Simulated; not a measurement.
# Si: pulling the crystal apart, part 2 of 2

Aim: for Si, open the crystal across a (0 1 1) plane.

DFT r2SCAN, scalar-relativistic, plane waves, PAW. The steps go on from the part before.

## (4) At d = 1.00 Å

The input, input.yaml:

```yaml
crystal:
  lattice:
    - [-3.3236145453, 3.3236145453, -3.3236145453]
    - [-3.3236145453, -3.3236145453, 3.3236145453]
    - [0.0, 7.3543358718, 7.3543358718]
  atoms:
    - { symbol: Si, position: [0.8993001741, 0.8993001741, 0.8144154305] }
    - { symbol: Si, position: [0.3993001741, 0.3993001741, 0.362489573] }
    - { symbol: Si, position: [0.25, 0.9513996518, 0.0455089339] }
    - { symbol: Si, position: [0.75, 0.4513996518, 0.4974347914] }
    - { symbol: Si, position: [0.6493001741, 0.1493001741, 0.8583429385] }
    - { symbol: Si, position: [0.1493001741, 0.6493001741, 0.406417081] }
    - { symbol: Si, position: [0.7013996518, 0.5, 0.7233977201] }
    - { symbol: Si, position: [0.2013996518, 0.0, 0.2714718626] }
    - { symbol: Si, position: [0.6006998259, 0.6006998259, 0.1804541523] }
    - { symbol: Si, position: [0.1006998259, 0.1006998259, 0.6323800098] }
    - { symbol: Si, position: [0.25, 0.5486003482, 0.0455089339] }
    - { symbol: Si, position: [0.75, 0.0486003482, 0.4974347914] }
    - { symbol: Si, position: [0.8506998259, 0.3506998259, 0.1365266442] }
    - { symbol: Si, position: [0.3506998259, 0.8506998259, 0.5884525017] }
    - { symbol: Si, position: [0.2986003482, 0.5, 0.7233977201] }
    - { symbol: Si, position: [0.7986003482, 1.0, 0.2714718626] }
basis:
  ecutwfc: 500
kpoints:
  mp_grid: { grid: [7, 7, 4] }
hamiltonian:
  xc: r2scan
scf:
  occupations: { method: gaussian, width: 0.15 }
output:
  forces: true
  stress: true
  eigenvalues: true
  write_density: true
  write_potential: true
  elf: true
  volumetric_format: npy
```

Command:

```
dft run input.yaml --threads 2 --pin off --max-ram 5120MiB --backend cpu --events-out ev --progress --plain --runs-dir out
```

What it wrote:

```text
Warning: RAYON_NUM_THREADS=2 ignored (pool sized by the plan → 2); use --threads N
Engine: dft, aarch64-unknown-linux-gnu
Pseudopotentials: kind: paw
Pseudopotential: Si, paw, valence charge 4, recommended cutoff 500 eV (meta_gga), Si.paw
Functional definition: r2SCAN
  parameter k0 = 0.174
  parameter k1 = 0.065
  parameter a1 = 4.9479
  exchange = r2scan_x(k0 = k0, k1 = k1, a1 = a1)
  correlation = r2scan_c
Crystal: 16 atoms, lattice volume = 324.956 Å³
Basis set: ecut = 500 eV, 8281 PW (Γ), exchange–correlation on 180×180×320 points (64 copies of the dense FFT grid, shifted against one another)
Bands: 48, of which v1, the nominal top of the filled ones, is band 32 counted from 1 (31 counted from 0)
Symmetry: 1 space group operations
Space group: P1 (ITA 1), of the structure as read, at distance tolerance 6.9e-5 Å
k-points: 99 of 196 (time reversal used)
Non-local potential: Si, projectors of the file, l = 0: 2, l = 1: 2, l = 2: 2
PAW form: soft (Blöchl's): semilocal exchange-correlation on the pseudo side does not see the compensation charge
PAW frozen core: Si, regenerated for the run's functional (the file was generated under x = pbe(κ = 0.804, μ = 0.2195149727645171), c = pbe(β = 0.06672455060314922))
PAW one-centre angular grid: Si, 302 points (default); XC on 160 Gauss nodes
Initial density: superposition of atomic densities (neutral atoms: chi_scale 0, normalization atom), corrected by the library's trained network
Initial wavefunctions: pseudopotential atomic-orbital guess
Functional: x = r2scan, c = r2scan; τ floored in thin density (d = 2e-4 eV/Å³)
SCF iter   1: F=—  HF=-10217.722136 eV  |F-HF|=—  |Δ(HF+E_count)|=         —  Δρ=4.94e-3  dr2=1.55e-1  dr2_τ=7.71e-2  ethr=1.77e-3  ⟨swp⟩=8.2  Hψ=25001  notcnv=0
preconditioner: auto → Kerker (q_TF=auto, 2.081 Å⁻¹)  [metal: Δε(μ)=0.013 eV  Ē_g=7.794 eV  σ=0.150 eV  W_gap=0.05  n_scr=42 (ndim 8)  ℏωp=16.5 eV  f_vac=0.000  D(μ)=3.96/eV (n_scr^D=22)]
SCF iter   2: F=—  HF=-10217.840085 eV  |F-HF|=—  |Δ(HF+E_count)|=   1.18e-1  Δρ=3.26e-3  dr2=5.83e-2  dr2_τ=1.02e-4  ethr=2.42e-4  ⟨swp⟩=2.0  Hψ=8725  notcnv=0  defer=1
SCF iter   3: F=—  HF=-10217.834523 eV  |F-HF|=—  |Δ(HF+E_count)|=   5.56e-3  Δρ=3.89e-4  dr2=3.40e-3  dr2_τ=1.71e-5  ethr=9.10e-5  ⟨swp⟩=2.3  Hψ=6311  notcnv=0  defer=1
SCF iter   4: F=—  HF=-10217.834694 eV  |F-HF|=—  |Δ(HF+E_count)|=   1.71e-4  Δρ=2.58e-4  dr2=1.26e-3  dr2_τ=1.46e-6  ethr=5.31e-6  ⟨swp⟩=1.0  Hψ=3964  notcnv=0  defer=1
SCF iter   5: F=—  HF=-10217.834695 eV  |F-HF|=—  |Δ(HF+E_count)|=   9.37e-7  Δρ=6.38e-5  dr2=4.22e-5  dr2_τ=1.01e-7  ethr=1.97e-6  ⟨swp⟩=2.7  Hψ=5618  notcnv=0  defer=1
SCF iter   6: F=—  HF=-10217.834654 eV  |F-HF|=—  |Δ(HF+E_count)|=   4.11e-5  Δρ=1.65e-5  dr2=1.70e-6  dr2_τ=1.02e-8  ethr=6.59e-8  ⟨swp⟩=3.0  Hψ=7258  notcnv=0  defer=19
SCF iter   7: F=—  HF=-10217.834655 eV  |F-HF|=—  |Δ(HF+E_count)|=   5.51e-7  Δρ=4.66e-6  dr2=1.19e-7  dr2_τ=9.78e-10  ethr=2.65e-9  ⟨swp⟩=3.0  Hψ=7385  notcnv=0  defer=44
SCF iter   8: F=-10217.834655 eV  HF=-10217.834655 eV  |F-HF|=8.88e-10  |Δ(HF+E_count)|=   7.45e-8  Δρ=1.18e-6  dr2=1.10e-8  dr2_τ=6.90e-11  ethr=1.56e-10  ⟨swp⟩=17.1  Hψ=37679  notcnv=0
SCF 1 converged in 8 iterations: F = -10217.834655 eV  dr2 = 1.10e-8
SCF converged after 8 iterations
Free energy (F): -10217.834655 eV
Harris-Foulkes:  -10217.834655 eV  (|F-HF|=8.88e-10)
Internal energy: -10217.788654 eV  (E = F + TS)
E sigma→0 (E₀):  -10217.811654 eV
Entropy (-TS):   -0.046001 eV (-2.875 meV/atom)
Fermi energy:    6.200391 eV
--- Per-component energies (eV) ---
  E_band       = 58.504059
  E_kinetic    = 629.529387
  E_local      = -479.173475  (includes V_loc(G=0)·N_el)
  E_nonlocal   = 395.770705
  E_hartree    = 151.195637
  E_xc         = -815.765463
  E_vxc        = -784.724900  (∫ρ·V_xc dr)
  E_paw        = -8308.424058  (= ΣΔE_a)
  E_vpaw       = -36.279407  (= ΣTr[D̂ρ^β])
  E_aug_tail   = 0.000075  (compensation charges beyond the density's cutoff)
  E_vtau       = 30.989433  (kinetic-family band-sum trace: ∫τ·v_τ [+ j·A + Jᵃ·Aᵃ] dr)
  E_ewald      = -1789.698534
  E_core_change = -1.222928  (= ΣΔE_core)
  E_smearing   = -0.046001  (= −TS)
  E_closure    = -0.000000  (closes the sum)
  Σ components = -10217.834655   (vs F -10217.834655, Δ=0.00e0)
--- Forces (eV/Å), atoms counted from 1 ---
  atom   1  Si    -0.14067312     0.83761324     0.81867499
  atom   2  Si     0.04830095    -0.04169871     0.06895480
  atom   3  Si    -0.39381287    -1.62183694    -1.48589578
  atom   4  Si    -0.05030050    -0.03871587    -0.02091791
  atom   5  Si     0.35531190     1.15031583     1.07809420
  atom   6  Si     0.21050564    -0.14610619    -0.28754979
  atom   7  Si    -0.08580333     0.50916573     0.50481559
  atom   8  Si    -0.18266885     0.12114914     0.07754922
  atom   9  Si     0.05623273    -0.00764081    -0.27688340
  atom  10  Si    -0.22302134     0.17362513     0.04881701
  atom  11  Si     0.24208701    -0.46485931    -0.61957664
  atom  12  Si     0.16562427     0.09305296     0.09018908
  atom  13  Si     0.09148182    -0.70675116    -0.59501006
  atom  14  Si    -0.21479778     0.31426307     0.22828480
  atom  15  Si     0.03073444     0.24732124     0.68498977
  atom  16  Si     0.09079104    -0.41889005    -0.31453580
  max |Σ_I F_I| component: 7.98e-6 eV/Å
--- Stress (GPa, compression-positive) ---
       -1.563424       0.079010       0.279783
        0.079010      -4.357475      -3.035762
        0.279783      -3.035762      -4.566944
  P = ⅓ Tr σ = -3.4959 GPa (-34.959 kbar)
--- Band table (eV; the first three rows and the last of 99) ---
  k-point 0: bands = ["-6.6657", "-5.5324", "-4.5327", "-2.8855", "-2.8358", "-2.4774", "-2.1976", "-1.9487", "-1.5123", "-1.1384", "-0.8250", "-0.2727", "-0.0058", "0.0325", "1.0151", "1.2971", "1.3596", "1.5962", "1.8301", "2.3207", "2.5226", "2.5897", "2.8122", "3.5924", "3.8118", "3.9268", "4.1189", "4.6826", "5.0136", "5.2286", "5.3263", "5.6638", "6.2281", "6.4292", "7.0101", "7.3562", "8.1722", "8.3498", "8.5591", "8.7382", "9.2774", "9.5528", "9.8513", "9.9608", "10.4508", "10.5796", "10.8368", "11.1124"]
  k-point 1: bands = ["-6.6399", "-5.6673", "-4.2760", "-2.9077", "-2.8438", "-2.6943", "-2.2571", "-1.9328", "-1.4945", "-1.1622", "-0.7528", "-0.3201", "0.0659", "0.2282", "0.8866", "1.2354", "1.3368", "1.6534", "1.7917", "2.4637", "2.6552", "2.7171", "2.9518", "3.3048", "3.6441", "3.9811", "4.1942", "4.4325", "4.7997", "5.0074", "5.2277", "5.8016", "6.0560", "6.6401", "7.4894", "7.7368", "8.2903", "8.3605", "8.6561", "9.0550", "9.2306", "9.4124", "9.4618", "9.9401", "10.2457", "10.4656", "10.7806", "11.0433"]
  k-point 2: bands = ["-6.6104", "-5.7793", "-3.9627", "-3.1486", "-2.8369", "-2.7692", "-2.2992", "-1.9439", "-1.4726", "-1.1855", "-0.6699", "-0.3913", "0.1630", "0.4503", "0.8411", "1.0294", "1.3127", "1.5891", "1.9635", "2.4086", "2.8132", "2.8784", "3.1566", "3.3546", "3.6286", "3.8287", "4.0534", "4.1719", "4.4484", "4.7035", "5.2022", "5.7552", "6.6035", "7.1495", "7.4025", "7.7282", "8.2870", "8.4344", "8.6195", "9.3805", "9.5194", "9.6225", "9.6541", "9.7046", "9.9847", "10.1595", "10.3787", "10.5894"]
  k-point 98: bands = ["-5.8735", "-4.9928", "-4.7723", "-4.0062", "-3.7423", "-3.2726", "-2.8863", "-2.0112", "-1.4721", "-1.1846", "-0.9548", "-0.2618", "0.0800", "0.2227", "1.2350", "1.4829", "1.8902", "2.3545", "2.6455", "2.9535", "3.1335", "3.4074", "3.7108", "3.9574", "4.0292", "4.1964", "4.2746", "4.5873", "4.8399", "5.0365", "5.6337", "6.1006", "6.1701", "6.6675", "7.2005", "7.4306", "7.8314", "8.0667", "8.2338", "8.6130", "8.7516", "9.1738", "9.2767", "9.6814", "10.0057", "10.1085", "10.1871", "10.3678"]
```

Wall time 2.8 min (2 threads of Arm Neoverse V2, shared host); peak memory 2 GiB.

Density in a lattice plane of the grid's cell (edges 5.76 and 10.40 Å, at 0.500 of the third edge), which holds Si.

Values in e/Å³, 12 rows by 6 columns:
```
0.04 0.13 0.13 0.03 0.03 0.04
0.04 0.15 0.22 0.12 0.19 0.15
0.08 0.32 0.17 0.52 0.16 0.31
0.07 0.28 0.28 0.36 0.38 0.34
0.07 0.10 0.11 0.09 0.40 0.37
0.26 0.14 0.10 0.16 0.33 0.27
0.40 0.39 0.43 0.38 0.38 0.35
0.16 0.28 0.41 0.43 0.16 0.08
0.10 0.07 0.19 0.57 0.29 0.13
0.29 0.18 0.24 0.34 0.50 0.42
0.38 0.39 0.43 0.28 0.22 0.26
0.13 0.31 0.32 0.08 0.04 0.06
```
Columns run along the first of these edges and rows up along the second, over one cell in 6 and 12 even steps from the bottom left corner. Atoms in the plane (fractional): Si at (0.70, 0.72), Si at (0.30, 0.72).

ELF in the same plane.

Ten even steps from ' ' (0.02) to '@' (0.94):
```
..==##@@@@%%++..            
  ..++####**::      ....    
  ::**%%%%##==::::::====--  
  ==%%@@%%##%%##**==++****--
..++%%**====@@@@%%::::==**==
..==**==--::%%@@%%----==**==
  ::++**====**######%%@@%%--
    ::----::..::==%%@@@@%%--
::    ..      ..==####**++==
##==::::::::::++####----++%%
@@**++##%%##**%%@@@@++==%%@@
%%**%%@@@@%%==**%%%%**++##@@
****%%@@@@**--++##++::..--++
--==++++****%%@@@@**::    ..
::....  ::**@@@@@@**++====--
**++--..::++##**==**@@@@##**
%%%%##++**%%%%++--%%@@@@%%**
%%@@%%==**@@@@%%**%%@@%%****
##%%**--==%%%%**====++++==++
==****++##%%##--      ....::
```
Columns run along the first of these edges and rows up along the second, over one cell in 14 and 20 even steps from the bottom left corner. Atoms in the plane (fractional): Si at (0.70, 0.72), Si at (0.30, 0.72).

Both are smooth fields of the valence electrons: close to the nuclei they are not physical.

Maxima of ELF outside the ion cores: 0.95 on the Si–Si line, 1.1 Å from Si; 0.91 beside Si, off the lines to its neighbours, 1.0 Å from Si; 0.91 in the shell around Si, 1.0 Å from Si.

## (5) Point d = 3.00 Å

The input, input.yaml:

```yaml
crystal:
  lattice:
    - [-3.3236145453, 3.3236145453, -3.3236145453]
    - [-3.3236145453, -3.3236145453, 3.3236145453]
    - [0.0, 8.7685494342, 8.7685494342]
  atoms:
    - { symbol: Si, position: [0.8993001741, 0.8993001741, 0.6830644749] }
    - { symbol: Si, position: [0.3993001741, 0.3993001741, 0.3040263489] }
    - { symbol: Si, position: [0.25, 0.9513996518, 0.0381691393] }
    - { symbol: Si, position: [0.75, 0.4513996518, 0.4172072653] }
    - { symbol: Si, position: [0.6493001741, 0.1493001741, 0.7199072447] }
    - { symbol: Si, position: [0.1493001741, 0.6493001741, 0.3408691187] }
    - { symbol: Si, position: [0.7013996518, 0.5, 0.6067263283] }
    - { symbol: Si, position: [0.2013996518, 0.0, 0.2276882023] }
    - { symbol: Si, position: [0.6006998259, 0.6006998259, 0.1513500557] }
    - { symbol: Si, position: [0.1006998259, 0.1006998259, 0.5303881817] }
    - { symbol: Si, position: [0.25, 0.5486003482, 0.0381691393] }
    - { symbol: Si, position: [0.75, 0.0486003482, 0.4172072653] }
    - { symbol: Si, position: [0.8506998259, 0.3506998259, 0.1145072859] }
    - { symbol: Si, position: [0.3506998259, 0.8506998259, 0.4935454119] }
    - { symbol: Si, position: [0.2986003482, 0.5, 0.6067263283] }
    - { symbol: Si, position: [0.7986003482, 1.0, 0.2276882023] }
basis:
  ecutwfc: 500
kpoints:
  mp_grid: { grid: [7, 7, 4] }
hamiltonian:
  xc: r2scan
scf:
  occupations: { method: gaussian, width: 0.15 }
output:
  forces: true
  stress: true
  eigenvalues: true
```

Command:

```
dft run input.yaml --threads 2 --pin off --max-ram 5120MiB --backend cpu --events-out ev --progress --plain --runs-dir out
```

What it wrote (excerpt; [...] marks lines left out):

```text
Warning: RAYON_NUM_THREADS=2 ignored (pool sized by the plan → 2); use --threads N
[...]
[... 3 set-up lines as earlier in the session ...]
[...]
Crystal: 16 atoms, lattice volume = 387.444 Å³
Basis set: ecut = 500 eV, 9861 PW (Γ), exchange–correlation on 180×180×384 points (64 copies of the dense FFT grid, shifted against one another)
Bands: 48, of which v1, the nominal top of the filled ones, is band 32 counted from 1 (31 counted from 0)
[... 1 set-up line as earlier in the session ...]
Space group: P1 (ITA 1), of the structure as read, at distance tolerance 7.3e-5 Å
k-points: 99 of 196 (time reversal used)
[...]
SCF iter   1: F=—  HF=-10214.502304 eV  |F-HF|=—  |Δ(HF+E_count)|=         —  Δρ=5.70e-3  dr2=4.48e-1  dr2_τ=7.35e-2  ethr=1.77e-3  ⟨swp⟩=8.9  Hψ=25877  notcnv=0
[...]
SCF converged after 8 iterations
Free energy (F): -10214.598399 eV
[...]
E sigma→0 (E₀):  -10214.548773 eV
Entropy (-TS):   -0.099252 eV (-6.203 meV/atom)
Fermi energy:    4.273283 eV
[...]
--- Forces (eV/Å), atoms counted from 1 ---
  atom   1  Si     0.06736983    -0.31905533     0.26267989
  atom   2  Si     0.15125452     0.07897176     0.14221932
  atom   3  Si    -0.95361471    -0.13489696     0.29404277
  atom   4  Si    -0.14132367    -0.28550168    -0.04490453
  atom   5  Si     0.28821408     0.13582024    -0.46188171
  atom   6  Si     0.24041291    -0.23509327    -0.17157985
  atom   7  Si    -0.33099276     0.73322679     0.33575558
  atom   8  Si    -0.02935449     0.36173431    -0.29003213
[...]
--- Stress (GPa, compression-positive) ---
       -2.120217       0.124850       0.505990
        0.124849      -1.050063       0.509507
        0.505990       0.509507      -2.248876
  P = ⅓ Tr σ = -1.8064 GPa (-18.064 kbar)
--- Band table (eV; the first three rows and the last of 99) ---
[...]
```

Wall time 2.7 min (2 threads of Arm Neoverse V2, shared host); peak memory 2.3 GiB.

## (6) Point d = 0.50 Å

The input, input.yaml:

```yaml
crystal:
  lattice:
    - [-3.3236145453, 3.3236145453, -3.3236145453]
    - [-3.3236145453, -3.3236145453, 3.3236145453]
    - [0.0, 7.0007824812, 7.0007824812]
  atoms:
    - { symbol: Si, position: [0.8993001741, 0.8993001741, 0.8555450238] }
    - { symbol: Si, position: [0.3993001741, 0.3993001741, 0.3807960148] }
    - { symbol: Si, position: [0.25, 0.9513996518, 0.0478072252] }
    - { symbol: Si, position: [0.75, 0.4513996518, 0.5225562342] }
    - { symbol: Si, position: [0.6493001741, 0.1493001741, 0.9016909581] }
    - { symbol: Si, position: [0.1493001741, 0.6493001741, 0.4269419491] }
    - { symbol: Si, position: [0.7013996518, 0.5, 0.7599307387] }
    - { symbol: Si, position: [0.2013996518, 0.0, 0.2851817297] }
    - { symbol: Si, position: [0.6006998259, 0.6006998259, 0.1895674446] }
    - { symbol: Si, position: [0.1006998259, 0.1006998259, 0.6643164536] }
    - { symbol: Si, position: [0.25, 0.5486003482, 0.0478072252] }
    - { symbol: Si, position: [0.75, 0.0486003482, 0.5225562342] }
    - { symbol: Si, position: [0.8506998259, 0.3506998259, 0.1434215103] }
    - { symbol: Si, position: [0.3506998259, 0.8506998259, 0.6181705193] }
    - { symbol: Si, position: [0.2986003482, 0.5, 0.7599307387] }
    - { symbol: Si, position: [0.7986003482, 1.0, 0.2851817297] }
basis:
  ecutwfc: 500
kpoints:
  mp_grid: { grid: [7, 7, 4] }
hamiltonian:
  xc: r2scan
scf:
  occupations: { method: gaussian, width: 0.15 }
output:
  forces: true
  stress: true
  eigenvalues: true
```

Command:

```
dft run input.yaml --threads 2 --pin off --max-ram 5120MiB --backend cpu --events-out ev --progress --plain --runs-dir out
```

What it wrote (excerpt; [...] marks lines left out):

```text
[...]
SCF converged after 7 iterations
Free energy (F): -10220.430362 eV
[...]
E sigma→0 (E₀):  -10220.422425 eV
Entropy (-TS):   -0.015873 eV (-0.992 meV/atom)
Fermi energy:    6.896023 eV
[...]
--- Forces (eV/Å), atoms counted from 1 ---
  atom   1  Si    -0.35460368     0.99813634     0.57042414
  atom   2  Si     0.02257937    -0.04436441     0.01019511
  atom   3  Si    -0.14895685    -1.52001568    -1.32953671
  atom   4  Si     0.00840598     0.00600180     0.01486988
  atom   5  Si     0.07769290     1.35174186     1.55218747
  atom   6  Si     0.09582277    -0.04761567    -0.15549981
  atom   7  Si    -0.00510560     0.26556722     0.37538857
  atom   8  Si    -0.12402784    -0.02203356     0.05653530
[...]
--- Stress (GPa, compression-positive) ---
       -1.293225       0.620277       0.323240
        0.620277      -4.140201      -3.458339
        0.323240      -3.458339      -4.046463
  P = ⅓ Tr σ = -3.1600 GPa (-31.600 kbar)
--- Band table (eV; the first three rows and the last of 99) ---
[...]
```

Wall time 2 min (2 threads of Arm Neoverse V2, shared host); peak memory 1.9 GiB.

## (7) Point d = 2.00 Å

The input, input.yaml:

```yaml
crystal:
  lattice:
    - [-3.3236145453, 3.3236145453, -3.3236145453]
    - [-3.3236145453, -3.3236145453, 3.3236145453]
    - [0.0, 8.061442653, 8.061442653]
  atoms:
    - { symbol: Si, position: [0.8993001741, 0.8993001741, 0.7429792498] }
    - { symbol: Si, position: [0.3993001741, 0.3993001741, 0.3306939197] }
    - { symbol: Si, position: [0.25, 0.9513996518, 0.0415171327] }
    - { symbol: Si, position: [0.75, 0.4513996518, 0.4538024628] }
    - { symbol: Si, position: [0.6493001741, 0.1493001741, 0.783053671] }
    - { symbol: Si, position: [0.1493001741, 0.6493001741, 0.3707683409] }
    - { symbol: Si, position: [0.7013996518, 0.5, 0.6599451279] }
    - { symbol: Si, position: [0.2013996518, 0.0, 0.2476597978] }
    - { symbol: Si, position: [0.6006998259, 0.6006998259, 0.1646256759] }
    - { symbol: Si, position: [0.1006998259, 0.1006998259, 0.576911006] }
    - { symbol: Si, position: [0.25, 0.5486003482, 0.0415171327] }
    - { symbol: Si, position: [0.75, 0.0486003482, 0.4538024628] }
    - { symbol: Si, position: [0.8506998259, 0.3506998259, 0.1245512547] }
    - { symbol: Si, position: [0.3506998259, 0.8506998259, 0.5368365848] }
    - { symbol: Si, position: [0.2986003482, 0.5, 0.6599451279] }
    - { symbol: Si, position: [0.7986003482, 1.0, 0.2476597978] }
basis:
  ecutwfc: 500
kpoints:
  mp_grid: { grid: [7, 7, 4] }
hamiltonian:
  xc: r2scan
scf:
  occupations: { method: gaussian, width: 0.15 }
output:
  forces: true
  stress: true
  eigenvalues: true
```

Command:

```
dft run input.yaml --threads 2 --pin off --max-ram 5120MiB --backend cpu --events-out ev --progress --plain --runs-dir out
```

What it wrote (excerpt; [...] marks lines left out):

```text
Warning: RAYON_NUM_THREADS=2 ignored (pool sized by the plan → 2); use --threads N
[...]
[... 3 set-up lines as earlier in the session ...]
[...]
Crystal: 16 atoms, lattice volume = 356.200 Å³
Basis set: ecut = 500 eV, 9037 PW (Γ), exchange–correlation on 180×180×360 points (64 copies of the dense FFT grid, shifted against one another)
Bands: 48, of which v1, the nominal top of the filled ones, is band 32 counted from 1 (31 counted from 0)
[... 1 set-up line as earlier in the session ...]
Space group: P1 (ITA 1), of the structure as read, at distance tolerance 7.1e-5 Å
k-points: 99 of 196 (time reversal used)
[...]
SCF iter   1: F=—  HF=-10215.042498 eV  |F-HF|=—  |Δ(HF+E_count)|=         —  Δρ=4.89e-3  dr2=1.93e-1  dr2_τ=7.34e-2  ethr=1.77e-3  ⟨swp⟩=8.2  Hψ=24995  notcnv=0
[...]
SCF converged after 9 iterations
Free energy (F): -10215.167752 eV
[...]
E sigma→0 (E₀):  -10215.127718 eV
Entropy (-TS):   -0.080067 eV (-5.004 meV/atom)
Fermi energy:    5.095345 eV
[...]
--- Forces (eV/Å), atoms counted from 1 ---
  atom   1  Si     0.08784163     0.00291453     0.43883074
  atom   2  Si     0.13106822     0.05936161     0.15649961
  atom   3  Si    -0.79773205    -0.63025323    -0.16081437
  atom   4  Si    -0.15660770    -0.19689477    -0.04633054
  atom   5  Si     0.30017932     0.31771386    -0.21596711
  atom   6  Si     0.24665812    -0.21323348    -0.22145579
  atom   7  Si    -0.29807006     0.67480189     0.43074044
  atom   8  Si    -0.12193896     0.35631587    -0.15962167
[...]
--- Stress (GPa, compression-positive) ---
       -2.175086      -0.085879       0.349143
       -0.085879      -1.900084      -0.168332
        0.349143      -0.168333      -2.997935
  P = ⅓ Tr σ = -2.3577 GPa (-23.577 kbar)
--- Band table (eV; the first three rows and the last of 99) ---
[...]
```

Wall time 2.5 min (2 threads of Arm Neoverse V2, shared host); peak memory 2.2 GiB.

## (8) All points together

All points in order; energies are free energies above the reference cell:

```csv
d (Å),energy (J/m²),traction (GPa)
0.00,0.00,0.0
0.50,0.85,26.7
1.00,2.18,23.7
2.00,3.55,6.1
3.00,3.84,1.1
```

## (9) What came out

What follows sums up all 2 parts.

```
                quantity                   value
    energy at d = 3.00 Å               3.84 J/m²
largest traction sampled  26.7 GPa at d = 0.50 Å
```

In words: At the widest gap sampled, 3.00 Å, the traction is still 1.1 GPa, so 3.84 J/m² is not yet the full work of separation. The traction peaks at 26.7 GPa near 0.50 Å, an estimate of the ideal strength of rigid blocks on this coarse sampling.
